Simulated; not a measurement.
**ScCo under changes of volume**

One of the cells (15.554 Å³/atom); the others are scaled copies at fixed shape and fractional positions:

```
Co Sc
1.0
     3.09315    0.01258    0.03268
     0.01258    3.19535   -0.01144
     0.03268   -0.01144    3.14777
Co Sc
1 1
Direct
  0.00000 0.00000 0.00000
  0.50000 0.50000 0.50000
```

| Item | Value |
| --- | --- |
| Program | unnamed code |
| Functional | PBEsol |
| Dispersion | D3(BJ) |
| Potentials or basis | all-electron LAPW, scalar-relativistic |
| Cutoff | 252 eV (chosen from the basis error) |
| Basis error allowed | 0.001 eV/atom |
| k mesh | 8 × 8 × 8 |
| Occupations | fermi-dirac, width 0.05 eV |
| Spin | collinear spin, random start |
| Starting moments | [-2.07, 0.0] μB |
| Hubbard terms | Co d U = 3.0 eV, Sc d U = 1.5 eV |

```tsv
volume (Å³/atom)	energy over the lowest point (meV/atom)	pressure (GPa)	moment (μB per cell)
14.620	2.42	2.5	0.39
14.931	0.00	0.2	0.39
15.243	?	?	?
15.554	7.40	-3.5	0.37
15.865	15.96	-5.0	0.36
16.176	26.99	-6.2	0.36
16.487	40.24	-7.3	0.36
```

Q: What does the run at 15.243 Å³/atom give?

A: Energy over the lowest point 1.86 meV/atom; pressure -1.8 GPa; moment 0.38 μB per cell.

Worked out: A Birch-Murnaghan fit of order 3 (a polynomial in V^(-2/3)) to the other rows has its minimum at 14.94 Å³/atom with B0 = V·E''(V) = 105 GPa and B' = 7.0 at fixed shape and positions, which overstates the stiffness. It gives 1.90 meV/atom at 15.243 Å³/atom, against the run's 1.86, and -dE/dV = -2.0 GPa, against -1.8. A straight line through the other rows of the moment, of slope -0.0194 μB per Å³/atom, gives 0.38 μB, against the run's 0.38.

Energies are extrapolated to zero smearing.

Caveats: the magnetic state may not be the lowest; U is the effective U less J, on atomic orbitals that reach past the spheres; pairwise dispersion overbinds metals, which lowers pressure and volume; the U is typed as a test and isn't derived for this compound.

The runs don't all hold the same shells in valence.

Time and hardware: 7 timed runs behind this (PBEsol+D3(BJ)+U single point; inputs of 2 atoms) needed 95 s to 8.5 min of wall time each (median 2.1 min), on 2 threads of Arm Neoverse V1. Launch command: `dft run input.yaml --threads 2 --pin off --max-ram 6144MiB --backend cpu --events-out ev --progress --plain --runs-dir out`. The hosts were shared with other jobs. The program was a development build.
